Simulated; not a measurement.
**C2HF3Ge: a spread of methods and bases**

Aim: run C2HF3Ge under a spread of inputs, and see what each costs and gives.

Program: an electronic-structure code, Gaussian basis. Level of theory: the settings change from run to run. These are calculated values, not measurements.

## (1) The relaxed structure

The structure was relaxed beforehand with PBE0-D4 in a triple-zeta def2 set.

SMILES `C#[C][Ge]([F])([F])[F]`, 7 atoms, charge 0, spin multiplicity 1.

Atoms are counted from 1 here; the program's logs count them from 0.

Bond lengths: C1–C2 1.202 Å, C1–H7 1.067 Å, C2–Ge3 1.860 Å, Ge3–F4 1.703 Å, Ge3–F5 1.703 Å, Ge3–F6 1.703 Å. Angles: C2–C1–H7 180.0°, C1–C2–Ge3 180.0°, C2–Ge3–F4 112.1°, C2–Ge3–F5 112.1°, C2–Ge3–F6 112.1°, F4–Ge3–F5 106.7°, F4–Ge3–F6 106.7°, F5–Ge3–F6 106.7°.

## (2) wB97/aug-cc-pVDZ

This run has multiplicity 3, a point charge of 0.50 e beside it, relativity set to scalar.

Contents of in.yaml:

```yaml
crystal:
  periodic: [false, false, false]
  atoms:
    - {symbol: C, position_ang: [0.576564, -1.925378, 0.422949]}
    - {symbol: C, position_ang: [0.242531, -0.798916, 0.170398]}
    - {symbol: Ge, position_ang: [-0.274131, 0.944376, -0.220420]}
    - {symbol: F, position_ang: [-1.801075, 1.008027, -0.971545]}
    - {symbol: F, position_ang: [0.820267, 1.717420, -1.271367]}
    - {symbol: F, position_ang: [-0.376067, 1.911876, 1.177204]}
    - {symbol: H, position_ang: [0.873109, -2.925505, 0.647180]}
basis:
  gaussian: {orbitals: aug-cc-pVDZ, point_charges: [{charge: 0.50, position_ang: [4.687, -0.087, 0.052]}]}
magnetization: {spin_polarized: true, initial_magnetization: 2}
hamiltonian: {xc: {name: wB97}, pseudopotentials: {relativity: scalar}}
output: {forces: true}
```

Started as:

```bash
$ dft run in.yaml --threads 4 --pin off --events-out ev --progress --plain --max-ram 10444MiB
```

Log, cut to the lines that bear on the results:

```text
Functional definition: wB97
  name "wB97"
  cite "Chai & Head-Gordon, J. Chem. Phys. 128, 084106 (2008) doi:10.1063/1.2834918"
  cite "Becke, J. Chem. Phys. 107, 8554 (1997) doi:10.1063/1.475007"
[...]
  # The coefficients of nought are those of the uniform gas.
[...]
      + integral(e_c_pw_opposite_spin*poly(b97_u_opposite, 1, cos1, cos2, cos3, cos4))
1505 factors; their error is unknown
664 factors; integrals over basis functions are off by at most 1.6e-5 eV
[...]
mean field -67230.71196485 eV, -2470.6830940948 hartree, gradient 9.9e-10 eV, S^2 2.006354; 4 other end points of the search recorded, 0 dependent functions left out
[...]
reference -67230.71195239 eV, -2470.6830936371 hartree; 37, 35 occupied and 123, 125 virtual orbitals, 1505 factors
Total energy: -67230.71195239 eV, -2470.6830936371 hartree
Relativity: scalar
Atom 0 at     0.576564    -1.925378     0.422949 Å, force     3.508247   -11.749969     2.664754 eV/Å
Atom 1 at     0.242531    -0.798916     0.170398 Å, force    -3.529237    12.522230    -2.840508 eV/Å
Atom 2 at    -0.274131     0.944376    -0.220420 Å, force     0.220743    -1.465507     0.372633 eV/Å
Atom 3 at    -1.801075     1.008027    -0.971545 Å, force    -0.724279     0.171958    -0.329355 eV/Å
Atom 4 at     0.820267     1.717420    -1.271367 Å, force     0.624029     0.296005    -0.539940 eV/Å
Atom 5 at    -0.376067     1.911876     1.177204 Å, force    -0.114376     0.463534     0.640254 eV/Å
Atom 6 at     0.873109    -2.925505     0.647180 Å, force     0.011706    -0.276756     0.049405 eV/Å
Dipole moment:     0.112753    -0.780842     0.171185 e Å
```

Run time: 2 min. Hardware: 4 threads of Arm Neoverse V1, shared host; peak memory 0.96 GiB.

Largest force 13.317 eV/Å, dipole 3.88 D, ⟨S²⟩ 2.006.

## (3) SVWN5/aug-cc-pVTZ

This run has multiplicity 3, finite nuclei.

in.yaml, as its differences from that of step 2:

```diff
@@ -11,5 +11,5 @@
 basis:
-  gaussian: {orbitals: aug-cc-pVDZ, point_charges: [{charge: 0.50, position_ang: [4.687, -0.087, 0.052]}]}
+  gaussian: {orbitals: aug-cc-pVTZ, nuclear_model: gaussian}
 magnetization: {spin_polarized: true, initial_magnetization: 2}
-hamiltonian: {xc: {name: wB97}, pseudopotentials: {relativity: scalar}}
+hamiltonian: {xc: {name: SVWN5}}
 output: {forces: true}
```

Same command.

Log, cut to the lines that bear on the results:

```text
Functional definition: SVWN5
  name "SVWN5"
  cite "Dirac, Proc. Camb. Phil. Soc. 26, 376 (1930) doi:10.1017/S0305004100016108"
  cite "Slater, Phys. Rev. 81, 385 (1951) doi:10.1103/PhysRev.81.385"
  cite "Vosko, Wilk & Nusair, Can. J. Phys. 58, 1200 (1980) doi:10.1139/p80-159"
[...]
1511 factors; their error is unknown
[...]
mean field -66603.78987106 eV, -2447.6441320912 hartree, gradient 8.1e-10 eV, S^2 2.003671; 14 other end points of the search recorded, 0 dependent functions left out
[...]
reference -66603.78994046 eV, -2447.6441346414 hartree; 37, 35 occupied and 275, 277 virtual orbitals, 1511 factors
Total energy: -66603.78994046 eV, -2447.6441346414 hartree
Atom 0 at     0.576564    -1.925378     0.422949 Å, force     2.950375    -9.959876     2.204029 eV/Å
Atom 1 at     0.242531    -0.798916     0.170398 Å, force    -3.194832    10.809999    -2.320767 eV/Å
Atom 2 at    -0.274131     0.944376    -0.220420 Å, force     0.317545    -0.923475     0.609228 eV/Å
Atom 3 at    -1.801075     1.008027    -0.971545 Å, force    -0.156997     0.147797    -0.274403 eV/Å
Atom 4 at     0.820267     1.717420    -1.271367 Å, force     0.001809     0.193410    -0.293203 eV/Å
Atom 5 at    -0.376067     1.911876     1.177204 Å, force     0.004613    -0.006151     0.016745 eV/Å
Atom 6 at     0.873109    -2.925505     0.647180 Å, force     0.077488    -0.261706     0.058371 eV/Å
Dipole moment:     0.225939    -0.767353     0.158480 e Å
```

Wall time 2.4 min (4 threads of Arm Neoverse V1, shared host); peak memory 1.5 GiB.

Largest force 11.509 eV/Å, dipole 3.92 D, ⟨S²⟩ 2.004.

## (4) r2SCANh/def2-mTZVPP

Set apart from the defaults: atoms shaken by 0.03 Å, D3(BJ) dispersion, high accuracy.

Contents of in.yaml:

```yaml
crystal:
  periodic: [false, false, false]
  atoms:
    - {symbol: C, position_ang: [0.562113, -1.881678, 0.396105]}
    - {symbol: C, position_ang: [0.273872, -0.775569, 0.156511]}
    - {symbol: Ge, position_ang: [-0.285617, 0.892570, -0.213744]}
    - {symbol: F, position_ang: [-1.767953, 0.966377, -1.000285]}
    - {symbol: F, position_ang: [0.823258, 1.708693, -1.240584]}
    - {symbol: F, position_ang: [-0.380258, 1.883107, 1.189415]}
    - {symbol: H, position_ang: [0.879545, -2.887126, 0.629511]}
basis:
  gaussian: {orbitals: def2-mTZVPP}
hamiltonian: {xc: {name: r2SCANh}, dispersion: d3bj}
accuracy: high
output: {forces: true}
```

Launched as before.

Log, cut to the lines that bear on the results:

```text
Warning: the engine holds no damping parameters fitted to this dispersion correction and functional, so the run takes those fitted to r2scanh beside the three-body term, which d3bj leaves out (hamiltonian.dispersion, under Limitations)
Functional definition: r2SCANh
  name "r2SCANh"
  cite "Bursch, Neugebauer, Ehlert & Grimme, J. Chem. Phys. 156, 134105 (2022) doi:10.1063/5.0086040"
  cite "Furness, Kaplan, Ning, Perdew & Sun, J. Phys. Chem. Lett. 11, 8208 (2020) doi:10.1021/acs.jpclett.0c02405"
  cite "Furness, Kaplan, Ning, Perdew & Sun, J. Phys. Chem. Lett. 11, 9248 (2020) doi:10.1021/acs.jpclett.0c03077"
  parent r2scan
[...]
2884 factors; integrals over basis functions are off by at most 2.4e-8 eV
[...]
mean field -66758.77162031 eV, -2453.3396063257 hartree, gradient 8.6e-9 eV, S^2 0.000000; 0 other end points of the search recorded, 0 dependent functions left out
[...]
reference -66758.77162091 eV, -2453.3396063477 hartree; 36, 36 occupied and 115, 115 virtual orbitals, 2884 factors
Total energy: -66758.80895458 eV, -2453.3409783347 hartree
Atom 0 at     0.562113    -1.881678     0.396105 Å, force     1.381576    -4.487406     1.029747 eV/Å
Atom 1 at     0.273872    -0.775569     0.156511 Å, force    -0.771118     2.376166    -0.511166 eV/Å
Atom 2 at    -0.285617     0.892570    -0.213744 Å, force     0.706078     1.981975     0.119366 eV/Å
Atom 3 at    -1.767953     0.966377    -1.000285 Å, force    -0.772316     0.009222    -0.300934 eV/Å
Atom 4 at     0.823258     1.708693    -1.240584 Å, force    -0.209141    -0.141751     0.139744 eV/Å
Atom 5 at    -0.380258     1.883107     1.189415 Å, force    -0.099966    -0.282536    -0.324039 eV/Å
Atom 6 at     0.879545    -2.887126     0.629511 Å, force    -0.235113     0.544330    -0.152718 eV/Å
Dipole moment:     0.155201    -0.773208     0.161312 e Å
```

Run time: 12 s. Hardware: 4 threads of Arm Neoverse V1, shared host; peak memory 0.81 GiB.

Largest force 4.807 eV/Å, dipole 3.87 D.

## (5) PBEsol/def2-mTZVPP

Options: atoms shaken by 0.03 Å, D4 dispersion.

Contents of in.yaml:

```yaml
crystal:
  periodic: [false, false, false]
  atoms:
    - {symbol: C, position_ang: [0.620453, -1.913014, 0.449566]}
    - {symbol: C, position_ang: [0.273121, -0.850463, 0.167254]}
    - {symbol: Ge, position_ang: [-0.285469, 0.942642, -0.235923]}
    - {symbol: F, position_ang: [-1.752240, 0.976729, -0.970409]}
    - {symbol: F, position_ang: [0.805438, 1.669732, -1.258059]}
    - {symbol: F, position_ang: [-0.400388, 1.890187, 1.211936]}
    - {symbol: H, position_ang: [0.914204, -2.949657, 0.626241]}
basis:
  gaussian: {orbitals: def2-mTZVPP}
hamiltonian: {xc: {name: PBEsol}, dispersion: d4}
output: {forces: true}
```

Launched as before.

Log, cut to the lines that bear on the results:

```text
Functional definition: PBEsol
  name "PBEsol"
  cite "Perdew et al., Phys. Rev. Lett. 100, 136406 (2008) doi:10.1103/PhysRevLett.100.136406"
  cite "Perdew, Burke & Ernzerhof, Phys. Rev. Lett. 77, 3865 (1996) doi:10.1103/PhysRevLett.77.3865"
  parent pbesol
[...]
1225 factors; their error is unknown
[...]
mean field -66671.90059953 eV, -2450.1471551954 hartree, gradient 5.6e-5 eV, S^2 0.000000; 0 other end points of the search recorded, 0 dependent functions left out
[...]
reference -66671.90062940 eV, -2450.1471562929 hartree; 36, 36 occupied and 115, 115 virtual orbitals, 1225 factors
Total energy: -66671.95086371 eV, -2450.1490023699 hartree
Atom 0 at     0.620453    -1.913014     0.449566 Å, force     2.269777    -7.402285     1.637197 eV/Å
Atom 1 at     0.273121    -0.850463     0.167254 Å, force    -2.479663     7.734394    -1.832426 eV/Å
Atom 2 at    -0.285469     0.942642    -0.235923 Å, force     1.604467    -1.932272     2.945622 eV/Å
Atom 3 at    -1.752240     0.976729    -0.970409 Å, force    -2.620526     0.118616    -1.279333 eV/Å
Atom 4 at     0.805438     1.669732    -1.258059 Å, force     1.308942     0.996428    -1.211822 eV/Å
Atom 5 at    -0.400388     1.890187     1.211936 Å, force     0.021520    -0.110081    -0.289775 eV/Å
Atom 6 at     0.914204    -2.949657     0.626241 Å, force    -0.104516     0.595201     0.030537 eV/Å
Dipole moment:     0.137037    -0.545899     0.048315 e Å
```

Run time: 1.4 s. Hardware: 4 threads of Arm Neoverse V1, shared host.

Largest force 8.326 eV/Å, dipole 2.71 D.

## (6) LC-wPBE/aug-cc-pVTZ

Set apart from the defaults: atoms shaken by 0.15 Å.

Contents of in.yaml:

```yaml
crystal:
  periodic: [false, false, false]
  atoms:
    - {symbol: C, position_ang: [0.444911, -2.046824, 0.360088]}
    - {symbol: C, position_ang: [0.119729, -0.862290, 0.419771]}
    - {symbol: Ge, position_ang: [-0.292988, 1.015383, -0.226864]}
    - {symbol: F, position_ang: [-1.965944, 1.258408, -0.874065]}
    - {symbol: F, position_ang: [0.694512, 1.724215, -1.298039]}
    - {symbol: F, position_ang: [-0.597688, 1.955102, 1.043711]}
    - {symbol: H, position_ang: [1.088640, -2.879288, 0.472930]}
basis:
  gaussian: {orbitals: aug-cc-pVTZ}
hamiltonian: {xc: {name: LC-wPBE}}
```

Same command.

Log, cut to the lines that bear on the results:

```text
Functional definition: LC-wPBE
  name "LC-wPBE"
  cite "Vydrov & Scuseria, J. Chem. Phys. 125, 234109 (2006) doi:10.1063/1.2409292"
  cite "Heyd & Scuseria, J. Chem. Phys. 120, 7274 (2004) doi:10.1063/1.1668634"
  cite "Ernzerhof & Perdew, J. Chem. Phys. 109, 3313 (1998) doi:10.1063/1.476928"
  cite "Perdew, Burke & Ernzerhof, Phys. Rev. Lett. 77, 3865 (1996) doi:10.1103/PhysRevLett.77.3865"
  parent pbe
[...]
1511 factors; their error is unknown
565 factors; integrals over basis functions are off by at most 3.4e-5 eV
[...]
mean field -66750.76971674 eV, -2453.0455417935 hartree, gradient 2.7e-5 eV, S^2 0.000000; 0 other end points of the search recorded, 0 dependent functions left out
reference -66750.76971675 eV, -2453.0455417939 hartree; 36, 36 occupied and 276, 276 virtual orbitals, 1511 factors
Total energy: -66750.76971675 eV, -2453.0455417939 hartree
```

Run time: 4.8 s. Hardware: 4 threads of Arm Neoverse V1, shared host; peak memory 0.82 GiB.

## (7) B97/6-31G*

Options: multiplicity 3, atoms shaken by 0.03 Å, density fitting with cc-pVTZ-jkfit.

Contents of in.yaml:

```yaml
crystal:
  periodic: [false, false, false]
  atoms:
    - {symbol: C, position_ang: [0.605073, -1.943185, 0.410739]}
    - {symbol: C, position_ang: [0.254441, -0.846376, 0.145040]}
    - {symbol: Ge, position_ang: [-0.263371, 0.975561, -0.192993]}
    - {symbol: F, position_ang: [-1.776779, 1.010329, -0.946898]}
    - {symbol: F, position_ang: [0.810086, 1.737903, -1.298339]}
    - {symbol: F, position_ang: [-0.332129, 1.903973, 1.218958]}
    - {symbol: H, position_ang: [0.891394, -2.934293, 0.643339]}
basis:
  gaussian: {orbitals: "6-31G*", fitting: {mean_field: cc-pVTZ-jkfit}}
magnetization: {spin_polarized: true, initial_magnetization: 2}
hamiltonian: {xc: {name: B97}}
output: {forces: true}
```

Same command.

Log, cut to the lines that bear on the results:

```text
Functional definition: B97
  name "B97"
  cite "Becke, J. Chem. Phys. 107, 8554 (1997) doi:10.1063/1.475007"
[...]
      + integral(e_c_pw_opposite_spin*poly(b97_u_opposite, cos0, cos1, cos2))
632 factors; integrals over basis functions are off by at most 1.9e-1 eV
[...]
mean field -66740.25832235 eV, -2452.6592551743 hartree, gradient 4.0e-9 eV, S^2 2.005409; 4 other end points of the search recorded, 0 dependent functions left out
[...]
reference -66740.25835079 eV, -2452.6592562195 hartree; 37, 35 occupied and 75, 77 virtual orbitals, 632 factors
Total energy: -66740.25835079 eV, -2452.6592562195 hartree
Atom 0 at     0.605073    -1.943185     0.410739 Å, force     4.655629   -13.569156     3.382850 eV/Å
Atom 1 at     0.254441    -0.846376     0.145040 Å, force    -5.313659    15.194893    -3.615691 eV/Å
Atom 2 at    -0.263371     0.975561    -0.192993 Å, force     1.841689    -2.187719    -0.041681 eV/Å
Atom 3 at    -1.776779     1.010329    -0.946898 Å, force    -1.012885     0.227117    -0.390779 eV/Å
Atom 4 at     0.810086     1.737903    -1.298339 Å, force     0.012745     0.146613    -0.199278 eV/Å
Atom 5 at    -0.332129     1.903973     1.218958 Å, force    -0.279311     0.557319     0.810456 eV/Å
Atom 6 at     0.891394    -2.934293     0.643339 Å, force     0.095792    -0.369067     0.054123 eV/Å
Dipole moment:     0.182020    -0.737246     0.200673 e Å
```

Run time: 28 s. Hardware: 4 threads of Arm Neoverse V1, shared host.

Largest force 16.498 eV/Å, dipole 3.77 D, ⟨S²⟩ 2.005.

## (8) PBE0/ANO-RCC-VTZP

Options: atoms shaken by 0.15 Å, density fitting with def2-universal-jkfit, relativity set to none.

Contents of in.yaml:

```yaml
crystal:
  periodic: [false, false, false]
  atoms:
    - {symbol: C, position_ang: [0.793894, -2.017364, 0.367101]}
    - {symbol: C, position_ang: [0.291683, -0.713336, 0.059963]}
    - {symbol: Ge, position_ang: [-0.292300, 0.807805, -0.311968]}
    - {symbol: F, position_ang: [-1.777746, 1.067099, -0.784004]}
    - {symbol: F, position_ang: [0.890817, 1.750287, -1.115913]}
    - {symbol: F, position_ang: [-0.353671, 2.032346, 1.387536]}
    - {symbol: H, position_ang: [0.983294, -2.852374, 0.563746]}
basis:
  gaussian: {orbitals: ANO-RCC-VTZP, fitting: {mean_field: def2-universal-jkfit}}
hamiltonian: {xc: {name: PBE0}, pseudopotentials: {relativity: none}}
output: {forces: true}
```

Same command.

Log, cut to the lines that bear on the results:

```text
Functional definition: PBE0
  name "PBE0"
  cite "Adamo & Barone, J. Chem. Phys. 110, 6158 (1999) doi:10.1063/1.478522"
  cite "Perdew, Burke & Ernzerhof, Phys. Rev. Lett. 77, 3865 (1996) doi:10.1103/PhysRevLett.77.3865"
  parent pbe
[...]
665 factors; integrals over basis functions are off by at most 4.4e-1 eV
[...]
mean field -66385.43381907 eV, -2439.6196951878 hartree, gradient 6.3e-5 eV, S^2 0.000000; 0 other end points of the search recorded, 0 dependent functions left out
[...]
reference -66385.43386784 eV, -2439.6196969799 hartree; 36, 36 occupied and 171, 171 virtual orbitals, 665 factors
WARN: the results are in doubt because the basis set is contracted for relativity, which is off
Total energy: -66385.43386784 eV, -2439.6196969799 hartree
Atom 0 at     0.793894    -2.017364     0.367101 Å, force    -7.852596    24.748610    -5.861069 eV/Å
Atom 1 at     0.291683    -0.713336     0.059963 Å, force     5.788225   -15.593732     3.577049 eV/Å
Atom 2 at    -0.292300     0.807805    -0.311968 Å, force     3.832661     5.844764     4.654141 eV/Å
Atom 3 at    -1.777746     1.067099    -0.784004 Å, force    -4.408998     0.634523    -1.889494 eV/Å
Atom 4 at     0.890817     1.750287    -1.115913 Å, force    -0.561766    -0.342117    -0.278651 eV/Å
Atom 5 at    -0.353671     2.032346     1.387536 Å, force     0.097398    -2.647867    -3.213086 eV/Å
Atom 6 at     0.983294    -2.852374     0.563746 Å, force     3.105075   -12.644182     3.011110 eV/Å
Dipole moment:     0.139595    -1.304701    -0.358379 e Å
In doubt: the basis set is contracted for relativity, which is off
```

Run time: 3.9 s. Hardware: 4 threads of Arm Neoverse V1, shared host; peak memory 0.46 GiB.

Largest force 26.618 eV/Å, dipole 6.53 D. The log holds a warning on this run.

## (9) r2SCAN50/6-31G

Options: atoms shaken by 0.08 Å, a grid of angular degree 47, D3(BJ) dispersion.

Contents of in.yaml:

```yaml
crystal:
  periodic: [false, false, false]
  atoms:
    - {symbol: C, position_ang: [0.596689, -2.039307, 0.239703]}
    - {symbol: C, position_ang: [0.190635, -0.980469, 0.044794]}
    - {symbol: Ge, position_ang: [-0.377172, 0.933440, -0.111766]}
    - {symbol: F, position_ang: [-1.638141, 0.889180, -0.953589]}
    - {symbol: F, position_ang: [0.748379, 1.658326, -1.287439]}
    - {symbol: F, position_ang: [-0.457138, 1.865251, 1.119499]}
    - {symbol: H, position_ang: [0.864472, -2.896216, 0.841114]}
basis:
  gaussian: {orbitals: 6-31G, final_grid: {core_spheres: 20, valence_spheres: 16, degree: 47}}
hamiltonian: {xc: {name: r2SCAN50}, dispersion: d3bj}
output: {forces: true}
```

Launched as before.

Log, cut to the lines that bear on the results:

```text
Warning: the engine holds no damping parameters fitted to this dispersion correction and functional, so the run takes those fitted to r2scan50 beside the three-body term, which d3bj leaves out (hamiltonian.dispersion, under Limitations)
Functional definition: r2SCAN50
  name "r2SCAN50"
  cite "Bursch, Neugebauer, Ehlert & Grimme, J. Chem. Phys. 156, 134105 (2022) doi:10.1063/5.0086040"
  cite "Furness, Kaplan, Ning, Perdew & Sun, J. Phys. Chem. Lett. 11, 8208 (2020) doi:10.1021/acs.jpclett.0c02405"
  cite "Furness, Kaplan, Ning, Perdew & Sun, J. Phys. Chem. Lett. 11, 9248 (2020) doi:10.1021/acs.jpclett.0c03077"
  parent r2scan
[...]
776 factors; integrals over basis functions are off by at most 2.2e-4 eV
[...]
mean field -66737.41064127 eV, -2452.5546048252 hartree, gradient 6.2e-5 eV, S^2 0.000000; 0 other end points of the search recorded, 0 dependent functions left out
[...]
reference -66737.41064912 eV, -2452.5546051133 hartree; 36, 36 occupied and 40, 40 virtual orbitals, 776 factors
Total energy: -66737.45693121 eV, -2452.5563059490 hartree
Atom 0 at     0.596689    -2.039307     0.239703 Å, force     2.411817    -7.121852     3.140054 eV/Å
Atom 1 at     0.190635    -0.980469     0.044794 Å, force    -3.042070     9.623698    -1.168992 eV/Å
Atom 2 at    -0.377172     0.933440    -0.111766 Å, force    11.754088    -7.295988    -3.219935 eV/Å
Atom 3 at    -1.638141     0.889180    -0.953589 Å, force   -10.029071    -0.002756    -5.809793 eV/Å
Atom 4 at     0.748379     1.658326    -1.287439 Å, force    -0.649439    -0.367372     1.329067 eV/Å
Atom 5 at    -0.457138     1.865251     1.119499 Å, force    -0.497024     4.968450     7.048447 eV/Å
Atom 6 at     0.864472    -2.896216     0.841114 Å, force     0.051700     0.195821    -1.318848 eV/Å
Dipole moment:    -0.008860    -0.546037     0.564536 e Å
```

It took 2.8 s on 4 threads of Arm Neoverse V1, shared host.

Largest force 14.204 eV/Å, dipole 3.77 D.

## (10) All runs side by side

```tsv
level	charge	multiplicity	geometry	functions	energy (eV)	time
wB97/aug-cc-pVDZ	0	3	relaxed, point charge	160	-67230.712	2 min
SVWN5/aug-cc-pVTZ	0	3	relaxed	312	-66603.790	2.4 min
r2SCANh/def2-mTZVPP	0	1	shaken	151	-66758.809	12 s
PBEsol/def2-mTZVPP	0	1	shaken	151	-66671.951	1.4 s
LC-wPBE/aug-cc-pVTZ	0	1	shaken	312	-66750.770	4.8 s
B97/6-31G*	0	3	shaken	112	-66740.258	28 s
PBE0/ANO-RCC-VTZP	0	1	shaken	207	-66385.434	3.9 s
r2SCAN50/6-31G	0	1	shaken	76	-66737.457	2.8 s
```

## (11) Outcome

```
quantity                       value
    runs                           8
quickest   PBEsol/def2-mTZVPP, 1.4 s
 slowest  SVWN5/aug-cc-pVTZ, 2.4 min
```

In words: The runs differ in state or geometry as well as level, so their energies can't be set against each other. Run time spans a factor of 98, from PBEsol/def2-mTZVPP to SVWN5/aug-cc-pVTZ. The jobs differ in tasks and options as well as level.
